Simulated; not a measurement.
# YSi2: stress in a strained cell

YSi2 is deformed so: equal xy, yz and zx engineering shear strains of -2 %. What stress and forces result, by LAPW, PAW and all-electron datasets made for the crystal?

Method: DFT PBEsol, scalar-relativistic.

### 1 The starting structure

It takes space group P6/mmm (No. 191, hexagonal). The conventional cell has a = 3.830 Å, b = 3.830 Å, c = 4.140 Å, α = 90.00°, β = 90.00°, γ = 120.00°. Y (site symmetry 6/mmm) has 12 Si at 3.03 Å in its first shell of neighbours. Around Si (site symmetry -6m2) lie 3 Si at 2.21 Å and 6 Y at 3.03 Å.

Structure file:

```xyz
3
Lattice="3.8300 0.0000 0.0000 -1.9150 3.3169 0.0000 0.0000 0.0000 4.1400" Properties=species:S:1:pos:R:3 pbc="T T T"
Y     0.0000    0.0000    0.0000
Si    0.0000    2.2113    2.0700
Si    1.9150    1.1056    2.0700
```

Atoms are numbered in the order of the input: Y1, Si2, Si3.

### 2 The deformed structure

Space group P6/mmm before, P-1 after.

### 3 LAPW, all electrons

input.yaml

```yaml
crystal:
  lattice:
    - [3.8300011707, -0.0383000117, -0.0383000117]
    - [-1.9481693684, 3.3360283162, -0.0140187772]
    - [-0.0414, -0.0414, 4.14]
  atoms:
    - { symbol: "Y", position: [0.0, 0.0, 0.0] }
    - { symbol: Si, position: [0.3333333333, 0.6666666667, 0.5] }
    - { symbol: Si, position: [0.6666666667, 0.3333333333, 0.5] }
kpoints:
  mp_grid: { grid: [12, 12, 10] }
  band_path:
    path:
      - [0.0, 0.0, 0.0]
      - [0.0, 0.0, 0.5]
      - [-0.5, 0.5, 0.0]
      - [0.0, 0.0, 0.0]
      - [0.0, -0.5, 0.0]
      - [-0.5, 0.0, 0.5]
      - [0.0, 0.0, 0.0]
      - [-0.5, 0.0, 0.0]
      - [0.0, -0.5, 0.5]
    npoints: 5
scf:
  occupations: { method: fermi_dirac, width: 0.05 }
hamiltonian:
  xc: pbesol
  pseudopotentials: { kind: all_electron, lapw: { basis_error: 0.001 } }
output:
  forces: true
  stress: true
  eigenvalues: true
```

Launch:

```bash
dft run input.yaml --threads 1 --pin off --max-ram 4096MiB --backend cpu --events-out ev --progress --plain --runs-dir out
```

Standard output:

```text
LAPW: plane waves up to 8.437 Å⁻¹, error target 1.0e-3 eV per atom; small_component_spin mean_spin; Si in spheres of 1.096 Å, 12 of its electrons in bands, Dirac shells []; Y in spheres of 1.233 Å, 29 of its electrons in bands, Dirac shells []
Engine: dft
Pseudopotentials: kind: all_electron
Pseudopotential: Y, LAPW, valence charge 29, Koelling and Harmon's equation, gaussian nucleus
Pseudopotential: Si, LAPW, valence charge 12, Koelling and Harmon's equation, gaussian nucleus
Functional definition: PBEsol
  exchange = pbesol_x
  correlation = pbesol_c
Crystal: 3 atoms, lattice volume = 52.577 Å³
Basis set: ecut = 271.2114854085578 eV, 547 PW (Γ), exchange–correlation at level 2
Bands: 32, of which v1, the nominal top of the filled ones, is band 27 counted from 1 (26 counted from 0)
Symmetry: 2 space group operations
Space group: P-1 (ITA 2), of the structure as read, at distance tolerance 3.7e-5 Å
k-points: 724 of 1440
Non-local potential: Y, projectors of the file, none
Non-local potential: Si, projectors of the file, none
Initial density: superposition of atomic densities (chi_scale 0.1, normalization cell, long waves kept (reshape's long-wave potential 0.00 eV rms))
Initial wavefunctions: plane waves of lowest kinetic energy (no species holds an atomic orbital)
Functional: x = pbesol(κ = 0.804, μ = 0.12345679012345678), c = pbesol(β = 0.046)
iter 1 solved again at ethr=1.56e-3 eV; its pass at ethr=1.00e-1 eV (dr2=8.29e-1 eV) is discarded
SCF iter   1: F=—  HF=-107823.487622 eV  |F-HF|=—  |Δ(HF+E_count)|=         —  Δρ=2.80e-2  dr2=8.34e-1  ethr=1.56e-3  ⟨swp⟩=2.0  Hψ=152307  notcnv=0
preconditioner: auto → Kerker (q_TF=auto, 2.732 Å⁻¹)  [metal: Δε(μ)=0.003 eV  Ē_g=8.484 eV  σ=0.050 eV  W_gap=0.01  n_scr=20 (ndim 8)  ℏωp=17.0 eV  f_vac=0.000  D(μ)=1.57/eV (n_scr^D=8)]
SCF iter   2: F=—  HF=-107823.334278 eV  |F-HF|=—  |Δ(HF+E_count)|=   1.53e-1  Δρ=1.85e-2  dr2=3.92e-1  ethr=1.56e-3  ⟨swp⟩=2.1  Hψ=66649  notcnv=0
iter 3 solved again at ethr=5.40e-5 eV; its pass at ethr=7.40e-4 eV (dr2=2.86e-2 eV) is discarded
SCF iter   3: F=—  HF=-107823.234100 eV  |F-HF|=—  |Δ(HF+E_count)|=   1.00e-1  Δρ=4.26e-3  dr2=2.84e-2  ethr=5.40e-5  ⟨swp⟩=2.0  Hψ=114663  notcnv=0
SCF iter   4: F=—  HF=-107823.227562 eV  |F-HF|=—  |Δ(HF+E_count)|=         —  Δρ=9.08e-4  dr2=4.20e-4  ethr=5.35e-5  ⟨swp⟩=3.0  Hψ=68497  notcnv=0
the basis was enlarged: its passes take 169.4 KiB over the memory plan, 1 of 1 planned eigensolver slots
SCF iter   5: F=—  HF=-107823.226187 eV  |F-HF|=—  |Δ(HF+E_count)|=   1.38e-3  Δρ=3.79e-4  dr2=1.05e-4  ethr=7.93e-7  ⟨swp⟩=3.0  Hψ=65669  notcnv=0
SCF iter   6: F=—  HF=-107823.226163 eV  |F-HF|=—  |Δ(HF+E_count)|=   2.42e-5  Δρ=1.63e-4  dr2=1.94e-5  ethr=1.99e-7  ⟨swp⟩=2.0  Hψ=62849  notcnv=0
SCF iter   7: F=—  HF=-107823.226159 eV  |F-HF|=—  |Δ(HF+E_count)|=   4.50e-6  Δρ=2.96e-5  dr2=7.53e-7  ethr=3.66e-8  ⟨swp⟩=2.2  Hψ=62983  notcnv=0
SCF iter   8: F=-107823.226158 eV  HF=-107823.226158 eV  |F-HF|=3.63e-8  |Δ(HF+E_count)|=   4.50e-7  Δρ=1.23e-5  dr2=9.88e-8  ethr=1.42e-9  ⟨swp⟩=2.4  Hψ=63155  notcnv=0
SCF 1 converged in 8 iterations: F = -107823.226158 eV  dr2 = 9.88e-8
NSCF: frozen V_eff on 41 k-points
SCF converged after 8 iterations
Free energy (F): -107823.226158 eV
Harris-Foulkes:  -107823.226158 eV  (|F-HF|=3.63e-8)
Internal energy: -107823.212787 eV  (E = F + TS)
E sigma→0 (E₀):  -107823.219472 eV
Entropy (-TS):   -0.013372 eV (-4.457 meV/atom)
Fermi energy:    13.940014 eV
--- Per-component energies (eV) ---
  E_band       = -5021.443637
  E_kinetic    = 110743.002960
  E_xc         = -4043.199723
  E_electrostatic = -214523.016023  (all electrons and nuclei)
  E_smearing   = -0.013372  (= −TS)
  E_closure    = 0.000000  (closes the sum)
  E_atoms      = -107805.202219  (free atoms, spherical and without spin; not in F)
  Σ components = -107823.226158   (vs F -107823.226158, Δ=0.00e0)
  Basis errors (estimates in eV, not in F): energy 5.0e-4 per atom: plane waves 4.5e-4 (2.6e-4 summed), levels above the bands 1.3e-30, relativity 1.5e-8, radial functions 4.8e-5, core shells 2.5e-12; eigenvalues (radial functions only) 7.3e-6; not estimated: angular momenta, meshes, grids; target (lapw.basis_error) 1.0e-3; muffin-tin radii Si 1.096 Å, Y 1.233 Å
--- Forces (eV/Å), atoms counted from 1 ---
  atom   1  Y      0.00000000     0.00000000     0.00000000
  atom   2  Si     0.35092596     0.01082465    -0.01110096
  atom   3  Si    -0.35092596    -0.01082465     0.01110096
  max |Σ_I F_I| component: 0.00e0 eV/Å
--- Stress (GPa, compression-positive) ---
       15.360329       1.233336       1.446432
        1.233336      15.146609       1.441430
        1.446432       1.441430      -2.095984
  P = ⅓ Tr σ = 9.4703 GPa (94.703 kbar)
--- Band table (eV; the first three rows and the last of 724) ---
  k-point 0: bands = ["-348.7197", "-266.6681", "-266.6678", "-266.6634", "-131.5373", "-131.5372", "-131.5338", "-131.5337", "-131.5327", "-120.0062", "-119.9919", "-76.3017", "-76.2992", "-76.2603", "-76.2558", "-76.2506", "-76.2449", "-28.4899", "-8.6344", "-8.4762", "-8.4555", "0.9797", "10.5170", "10.6299", "10.7617", "11.8785", "14.0569", "15.0257", "15.2821", "16.4361", "16.4818", "17.2490"]
  k-point 1: bands = ["-348.7197", "-266.6681", "-266.6678", "-266.6634", "-131.5373", "-131.5372", "-131.5338", "-131.5337", "-131.5327", "-120.0062", "-119.9919", "-76.3017", "-76.2992", "-76.2603", "-76.2558", "-76.2506", "-76.2449", "-28.4894", "-8.6515", "-8.4751", "-8.4545", "1.0591", "10.0846", "10.5707", "10.6813", "12.5493", "14.1014", "14.5718", "14.7757", "16.8272", "16.9266", "17.1230"]
  k-point 2: bands = ["-348.7197", "-266.6681", "-266.6678", "-266.6634", "-131.5373", "-131.5372", "-131.5338", "-131.5337", "-131.5327", "-120.0062", "-119.9919", "-76.3017", "-76.2992", "-76.2603", "-76.2558", "-76.2506", "-76.2449", "-28.4881", "-8.6958", "-8.4722", "-8.4517", "1.2775", "9.1033", "10.7233", "10.8273", "13.5493", "13.8539", "14.0428", "14.3927", "16.0724", "16.2054", "18.2730"]
  k-point 723: bands = ["-348.7197", "-266.6681", "-266.6678", "-266.6634", "-131.5373", "-131.5372", "-131.5338", "-131.5337", "-131.5327", "-120.0020", "-119.9961", "-76.3018", "-76.2889", "-76.2727", "-76.2534", "-76.2483", "-76.2474", "-28.4647", "-8.7383", "-8.7068", "-8.5059", "3.3218", "5.7108", "9.2452", "10.3642", "10.5417", "13.7207", "16.6064", "18.0894", "18.1588", "18.2490", "18.4704"]
```

Run time: 3.9 min. Hardware: 1 thread of Arm Neoverse V2, shared host; peak memory 2.4 GiB.

Read from it: pressure 9.47 GPa; no gap; largest force 0.351 eV/Å.

### 4 PAW with frozen cores

input.yaml

```yaml
crystal:
  lattice:
    - [3.8300011707, -0.0383000117, -0.0383000117]
    - [-1.9481693684, 3.3360283162, -0.0140187772]
    - [-0.0414, -0.0414, 4.14]
  atoms:
    - { symbol: "Y", position: [0.0, 0.0, 0.0] }
    - { symbol: Si, position: [0.3333333333, 0.6666666667, 0.5] }
    - { symbol: Si, position: [0.6666666667, 0.3333333333, 0.5] }
kpoints:
  mp_grid: { grid: [12, 12, 10] }
scf:
  occupations: { method: fermi_dirac, width: 0.05 }
hamiltonian:
  xc: pbesol
  pseudopotentials: { kind: paw }
output:
  forces: true
  stress: true
  eigenvalues: true
  efg: { contact_densities: true }
```

Launch:

```bash
dft run input.yaml --threads 1 --pin off --max-ram 4096MiB --backend cpu --events-out ev --progress --plain --runs-dir out
```

Standard output:

```text
Y: output.efg is read without spin–orbit coupling, which moves field gradients at and beside such atoms by some per cent and up to a factor of two; PAW files take it under magnetization.noncollinear and magnetization.spin_orbit
[... 1 set-up line as earlier in the session ...]
Pseudopotentials: kind: paw
Pseudopotential: Y, paw, valence charge 11, recommended cutoff 420 eV (normal)
Pseudopotential: Si, paw, valence charge 4, recommended cutoff 420 eV (normal)
[... 3 set-up lines as earlier in the session ...]
Crystal: 3 atoms, lattice volume = 52.577 Å³
Basis set: ecut = 420 eV, 1037 PW (Γ), exchange–correlation on 54×54×60 points (8 copies of the dense FFT grid, shifted against one another)
Bands: 14, of which v1, the nominal top of the filled ones, is band 10 counted from 1 (9 counted from 0)
[... 2 set-up lines as earlier in the session ...]
k-points: 724 of 1440
Non-local potential: Y, projectors of the file, l = 0: 3, l = 1: 2, l = 2: 2, l = 3: 1
Non-local potential: Si, projectors of the file, l = 0: 2, l = 1: 2, l = 2: 2
PAW form: soft (Blöchl's): semilocal exchange-correlation on the pseudo side does not see the compensation charge
PAW frozen core: Y, regenerated for the run's functional, and the local potential with it (the file was generated under x = pbe(κ = 0.804, μ = 0.2195149727645171), c = pbe(β = 0.06672455060314922))
PAW frozen core: Si, regenerated for the run's functional, and the local potential with it (the file was generated under x = pbe(κ = 0.804, μ = 0.2195149727645171), c = pbe(β = 0.06672455060314922))
PAW one-centre angular grid: Y, 590 points (default); XC on 64 Gauss nodes
PAW one-centre angular grid: Si, 110 points (default); XC on 64 Gauss nodes
Initial density: superposition of atomic densities (neutral atoms: chi_scale 0, normalization atom), corrected by the library's trained network
Initial wavefunctions: pseudopotential atomic-orbital guess
[... 1 set-up line as earlier in the session ...]
SCF iter   1: F=—  HF=-5039.620906 eV  |F-HF|=—  |Δ(HF+E_count)|=         —  Δρ=2.41e-3  dr2=4.88e-3  ethr=1.77e-3  ⟨swp⟩=5.3  Hψ=60334  notcnv=0
preconditioner: auto → none  [metal: Δε(μ)=0.009 eV  Ē_g=7.750 eV  σ=0.050 eV  W_gap=0.05  n_scr=8 (ndim 8)  ℏωp=17.0 eV  f_vac=0.000  D(μ)=1.65/eV (n_scr^D=8)  sad-step TF]
SCF iter   2: F=—  HF=-5039.619799 eV  |F-HF|=—  |Δ(HF+E_count)|=   1.11e-3  Δρ=1.34e-3  dr2=1.27e-3  ethr=2.57e-5  ⟨swp⟩=1.5  Hψ=17386  notcnv=0
SCF iter   3: F=—  HF=-5039.619579 eV  |F-HF|=—  |Δ(HF+E_count)|=   2.20e-4  Δρ=2.87e-4  dr2=1.48e-4  ethr=6.68e-6  ⟨swp⟩=2.3  Hψ=13971  notcnv=0
SCF iter   4: F=—  HF=-5039.619539 eV  |F-HF|=—  |Δ(HF+E_count)|=   4.03e-5  Δρ=7.00e-5  dr2=5.71e-6  ethr=7.78e-7  ⟨swp⟩=2.3  Hψ=12852  notcnv=0
SCF iter   5: F=—  HF=-5039.619543 eV  |F-HF|=—  |Δ(HF+E_count)|=   3.69e-6  Δρ=2.49e-5  dr2=6.61e-7  ethr=3.01e-8  ⟨swp⟩=2.0  Hψ=14152  notcnv=0
SCF iter   6: F=—  HF=-5039.619542 eV  |F-HF|=—  |Δ(HF+E_count)|=   1.75e-7  Δρ=1.07e-5  dr2=1.80e-7  ethr=5.26e-10  ⟨swp⟩=5.2  Hψ=47408  notcnv=0
SCF iter   7: F=-5039.619542 eV  HF=-5039.619542 eV  |F-HF|=8.33e-9  |Δ(HF+E_count)|=   4.94e-8  Δρ=2.69e-6  dr2=1.05e-8  ethr=5.26e-10  ⟨swp⟩=4.0  Hψ=31090  notcnv=0
SCF 1 converged in 7 iterations: F = -5039.619542 eV  dr2 = 1.05e-8
SCF converged after 7 iterations
Free energy (F): -5039.619542 eV
Harris-Foulkes:  -5039.619542 eV  (|F-HF|=8.33e-9)
Internal energy: -5039.606161 eV  (E = F + TS)
E sigma→0 (E₀):  -5039.612852 eV
Entropy (-TS):   -0.013381 eV (-4.460 meV/atom)
Fermi energy:    12.089717 eV
--- Per-component energies (eV) ---
  E_band       = -48.557351
  E_kinetic    = 396.386052
  E_local      = -569.643502  (includes V_loc(G=0)·N_el)
  E_nonlocal   = 104.490530
  E_hartree    = 189.574263
  E_xc         = -286.568872
  E_vxc        = -299.049425  (∫ρ·V_xc dr)
  E_paw        = -3771.785503  (= ΣΔE_a)
  E_vpaw       = -59.890207  (= ΣTr[D̂ρ^β])
  E_aug_tail   = 0.000015  (compensation charges beyond the density's cutoff)
  E_ewald      = -1102.271039
  E_core_change = 0.211894  (= ΣΔE_core)
  E_smearing   = -0.013381  (= −TS)
  E_closure    = 0.000000  (closes the sum)
  Σ components = -5039.619542   (vs F -5039.619542, Δ=0.00e0)
--- Forces (eV/Å), atoms counted from 1 ---
  atom   1  Y      0.00000000     0.00000000     0.00000000
  atom   2  Si     0.35151848     0.01085910    -0.01112146
  atom   3  Si    -0.35151848    -0.01085910     0.01112146
  max |Σ_I F_I| component: 0.00e0 eV/Å
--- Stress (GPa, compression-positive) ---
       15.437399       1.239557       1.446225
        1.239557      15.224486       1.441217
        1.446225       1.441217      -2.088947
  P = ⅓ Tr σ = 9.5243 GPa (95.243 kbar)
--- PAW observables at the nuclei: V_zz in 10²¹ V/m², potentials from the cell's mean, atoms counted from 1 ---
  atom   1  Y  V_zz =    -1.793994   η = 0.0692   by run symmetry: allowed
            electrostatic potential = -5717.709936 V   contact ρ = 443141.248573 e/Å³
  atom   2  Si V_zz =    -0.834191   η = 0.6157   by run symmetry: allowed
            electrostatic potential = -1364.588946 V   contact ρ = 12760.376967 e/Å³
  atom   3  Si V_zz =    -0.834191   η = 0.6157   by run symmetry: allowed
            electrostatic potential = -1364.588946 V   contact ρ = 12760.376967 e/Å³
--- Band table (eV; the first three rows and the last of 724) ---
  k-point 0: bands = ["-30.3377", "-10.4838", "-10.3257", "-10.3050", "-0.8684", "8.6693", "8.7821", "8.9143", "10.0277", "12.2103", "13.1737", "13.4305", "14.5847", "14.6304"]
  k-point 1: bands = ["-30.3372", "-10.5010", "-10.3246", "-10.3039", "-0.7889", "8.2366", "8.7230", "8.8336", "10.6990", "12.2547", "12.7202", "12.9244", "14.9768", "15.0762"]
  k-point 2: bands = ["-30.3359", "-10.5452", "-10.3217", "-10.3012", "-0.5705", "7.2551", "8.8757", "8.9796", "11.6989", "12.0029", "12.1921", "12.5455", "14.2216", "14.3546"]
  k-point 723: bands = ["-30.3125", "-10.5878", "-10.5563", "-10.3553", "1.4746", "3.8642", "7.3979", "8.5151", "8.6931", "11.8700", "14.7549", "16.2393", "16.3091", "16.3980"]
```

Run time: 31 s. Hardware: 1 thread of Arm Neoverse V2, shared host; peak memory 0.72 GiB.

This run gives: pressure 9.52 GPa; no gap; largest force 0.352 eV/Å; Vzz Y1 -1.79 (η = 0.07), Si2 -0.83 (η = 0.62) (10²¹ V/m²).

(Part 1 of 2 ends here.)
